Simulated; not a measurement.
# MnV: what changed settings do, part 2 of 2

Aim: change settings of a sound input for MnV at random, sound and unsound, see how each run ends, and step back from each failure until it runs.

DFT PBE, scalar-relativistic, plane waves, PAW for the reference; the trials change it, as their inputs show. The steps go on from the part before.

These settings were drawn at random to show what each does; none of the numbers is a converged property of the crystal.

The input of step 2, to which the differences refer:

```yaml
crystal:
  lattice:
    - [2.9, 0.0, 0.0]
    - [0.0, 2.9, 0.0]
    - [0.0, 0.0, 2.9]
  atoms:
    - { symbol: Mn, position: [0.0, 0.0, 0.0], spin: 4.0 }
    - { symbol: V, position: [0.5, 0.5, 0.5], spin: 2.0 }
basis:
  ecutwfc: 420
kpoints:
  mp_grid: { grid: [6, 6, 6] }
hamiltonian:
  xc: pbe
scf:
  occupations: { method: gaussian, width: 0.1 }
  lower_state_search: "off"
output:
  forces: true
  stress: true
  eigenvalues: true
  populations: true
magnetization:
  spin_polarized: true
```

### Step 9. Trial 5

input.yaml

```yaml
crystal:
  lattice:
    - [2.9, 0.0, 0.0]
    - [0.0, 2.9, 0.0]
    - [0.0, 0.0, 2.9]
  atoms:
    - { symbol: Mn, position: [0.0, 0.0, 0.0] }
    - { symbol: V, position: [0.5, 0.5, 0.5] }
basis:
  ecutwfc: 530
kpoints:
  mp_grid: { grid: [6, 6, 6] }
hamiltonian:
  xc: pbe
scf:
  occupations: { method: gaussian, width: 0.1 }
output:
  forces: true
  stress: true
  eigenvalues: true
```

Started as:

```bash
$ dft run input.yaml --threads 1 --pin off --max-ram 1331MiB --backend cpu --events-out ev --progress --plain --runs-dir out
```

The program printed, cut to the lines that bear on the results:

```text
Warning: RAYON_NUM_THREADS=1 ignored (pool sized by the plan → 1); use --threads N
[...]
Pseudopotentials: kind: paw
Pseudopotential: Mn, paw, valence charge 15, recommended cutoff 420 eV (normal), Mn.paw
Pseudopotential: V, paw, valence charge 13, recommended cutoff 420 eV (normal), V.paw
Functional definition: PBE
[...]
Crystal: 2 atoms, lattice volume = 24.389 Å³
Basis set: ecut = 530 eV, 691 PW (Γ), exchange–correlation on 48×48×48 points (8 copies of the dense FFT grid, shifted against one another)
Bands: 18, of which v1, the nominal top of the filled ones, is band 14 counted from 1 (13 counted from 0)
Symmetry: 48 space group operations
Space group: Pm-3m (ITA 221), of the structure as read, at distance tolerance 2.9e-5 Å
k-points: 20 of 216
[...]
SCF iter   1: F=—  HF=-6811.823592 eV  |F-HF|=—  |Δ(HF+E_count)|=         —  Δρ=6.08e-3  dr2=7.72e-3  ethr=1.77e-3  ⟨swp⟩=3.4  Hψ=1270  notcnv=0
[...]
SCF iter   6: F=-6811.822813 eV  HF=-6811.822813 eV  |F-HF|=1.72e-10  |Δ(HF+E_count)|=   3.31e-8  Δρ=1.71e-6  dr2=3.25e-10  ethr=3.57e-10  ⟨swp⟩=5.1  Hψ=1527  notcnv=0
[...]
SCF converged after 6 iterations
Free energy (F): -6811.822813 eV
[...]
E sigma→0 (E₀):  -6811.822099 eV
Entropy (-TS):   -0.001429 eV (-0.714 meV/atom)
Fermi energy:    18.305145 eV
[...]
--- Forces (eV/Å), atoms counted from 1 ---
  atom   1  Mn    -0.00000000     0.00000000    -0.00000000
  atom   2  V      0.00000000    -0.00000000    -0.00000000
[...]
--- Stress (GPa, compression-positive) ---
       -6.518245       0.000000       0.000000
        0.000000      -6.518245       0.000000
        0.000000       0.000000      -6.518245
  P = ⅓ Tr σ = -6.5182 GPa (-65.182 kbar)
--- Band table (eV; the first three rows and the last of 20) ---
  k-point 0: bands = ["-60.8339", "-46.0190", "-29.5523", "-29.5523", "-29.5523", "-19.7278", "-19.7278", "-19.7278", "10.6797", "14.3532", "14.3532", "17.4694", "17.4694", "17.4694", "19.5038", "19.5038", "20.8943", "20.8943"]
[...]
```

Run time: 1.1 s. Hardware: 1 thread of an Arm CPU, shared host; peak memory 0.28 GiB.

The run converges in 6 SCF iterations on 20 irreducible k-points: energy 1.79 meV per atom below the reference, pressure -6.52 GPa, no gap on the mesh.

### Step 10. Trial 6

input.yaml

```yaml
crystal:
  lattice:
    - [2.9, 0.0, 0.0]
    - [0.0, 2.9, 0.0]
    - [0.0, 0.0, 2.9]
  atoms:
    - { symbol: Mn, position: [0.0, 0.0, 0.0] }
    - { symbol: V, position: [0.5, 0.5, 0.5] }
basis:
  ecutwfc: 420
kpoints:
  mp_grid: { grid: [6, 6, 6], kspacing: 0.4 }
hamiltonian:
  xc: pbesol
scf:
  occupations: { method: fixed, width: 0.1 }
  max_iter: 80
output:
  forces: true
  stress: true
  eigenvalues: true
  populations: true
```

Started as:

```bash
$ dft run input.yaml --threads 1 --pin off --max-ram 1331MiB --backend cpu --events-out ev --progress --plain --runs-dir out
```

The program printed:

```text
Error: invalid value for `kpoints.mp_grid.kspacing`: mutually exclusive with `grid` — set one or the other
```

Run time: 0.16 s. Hardware: 1 thread, shared host; peak memory 0.08 GiB.

The program refuses the input.

### Step 11. Trial 6, with the k-points set back

Changes to input.yaml since step 10:

```diff
@@ -11,3 +11,3 @@
 kpoints:
-  mp_grid: { grid: [6, 6, 6], kspacing: 0.4 }
+  mp_grid: { grid: [6, 6, 6] }
 hamiltonian:
```

Started as:

```bash
$ dft run input.yaml --threads 1 --pin off --max-ram 1331MiB --backend cpu --events-out ev --progress --plain --runs-dir out
```

The program printed, cut to the lines that bear on the results:

```text
Warning: scf.occupations.width is set but nothing reads it: it is the width of a smearing, and this deck's scf.occupations.method fills the bands without one; leave width out of the next deck (a restart compares it), or set method to a smearing (fermi_dirac, gaussian, methfessel_paxton, cold)
Warning: RAYON_NUM_THREADS=1 ignored (pool sized by the plan → 1); use --threads N
[...]
Pseudopotentials: kind: paw
Pseudopotential: Mn, paw, valence charge 15, recommended cutoff 420 eV (normal), Mn.paw
Pseudopotential: V, paw, valence charge 13, recommended cutoff 420 eV (normal), V.paw
Functional definition: PBEsol
[...]
Crystal: 2 atoms, lattice volume = 24.389 Å³
Basis set: ecut = 420 eV, 461 PW (Γ), exchange–correlation on 40×40×40 points (8 copies of the dense FFT grid, shifted against one another)
Bands: 18, of which v1, the nominal top of the filled ones, is band 14 counted from 1 (13 counted from 0)
Symmetry: 48 space group operations
Space group: Pm-3m (ITA 221), of the structure as read, at distance tolerance 2.9e-5 Å
k-points: 20 of 216
[...]
SCF iter   9: F=-6754.559296 eV  HF=-6754.559296 eV  |F-HF|=4.37e-10  |Δ(HF+E_count)|=   1.44e-9  Δρ=1.28e-6  dr2=4.52e-10  ethr=1.07e-10  ⟨swp⟩=1.4  Hψ=843  notcnv=0
[...]
SCF converged after 9 iterations
Free energy (F): -6754.559296 eV
[...]
E sigma→0 (E₀):  -6754.559296 eV
Fermi energy:    19.013940 eV
[...]
--- Forces (eV/Å), atoms counted from 1 ---
  atom   1  Mn    -0.00000000    -0.00000000     0.00000000
  atom   2  V      0.00000000    -0.00000000     0.00000000
[...]
--- Stress (GPa, compression-positive) ---
      -14.315856       0.000000       0.000000
        0.000000     -14.315856       0.000000
        0.000000       0.000000     -14.315856
  P = ⅓ Tr σ = -14.3159 GPa (-143.159 kbar)
--- Band table (eV; the first three rows and the last of 20) ---
  k-point 0: bands = ["-60.7108", "-45.9150", "-29.5541", "-29.5541", "-29.5541", "-19.7331", "-19.7331", "-19.7331", "10.5169", "14.1778", "14.1778", "17.3334", "17.3334", "17.3334", "19.3373", "19.3373", "20.7768", "20.7768"]
[...]
--- Löwdin populations: 2 sites ---
  site symbol       q [e]
     0     Mn     14.9085
     1      V     12.7409
  spilling = 0.012521 (of n_electrons = 28.000000)
```

Run time: 1.5 s. Hardware: 1 thread of an Arm CPU, shared host; peak memory 0.27 GiB.

The run converges in 9 SCF iterations on 20 irreducible k-points: pressure -14.32 GPa, no gap on the mesh. It warns that bands overlap at the filling.

### Step 12. The trials side by side

The summary covers parts 1 to 2.

```
trial                                                                                                         keys drawn  first outcome                       set back  last run, energy against the reference (per atom)  its CPU time
    1                                                             the band count, the structure, the wavefunction cutoff        refused  the structure, the band count                                           0.84 meV        0.84 s
    2                                                                                        the mixing, the occupations      converged                           none                                           7.09 meV         1.9 s
    3  the dispersion correction, the wavefunction cutoff, the spin settings, the functional, the grid and accuracy keys      converged                           none                                                n/a         3.5 s
    4                                                                              the dispersion correction, the mixing      converged                           none                                                n/a         1.5 s
    5                                                                                            the wavefunction cutoff      converged                           none                                          -1.79 meV         1.1 s
    6                                                   the k-points, the occupations, the outputs asked, the functional        refused                   the k-points                                                n/a         1.5 s
```

Of the 6 drawn inputs in this table 4 converged at once. Energies (at zero smearing) are compared only where functional, U, dispersion, potentials, charge, fields and number of atoms are the reference's. The inputs are trials, many of them unsound on purpose. Their numbers show the effect of the settings and aren't properties of the material.
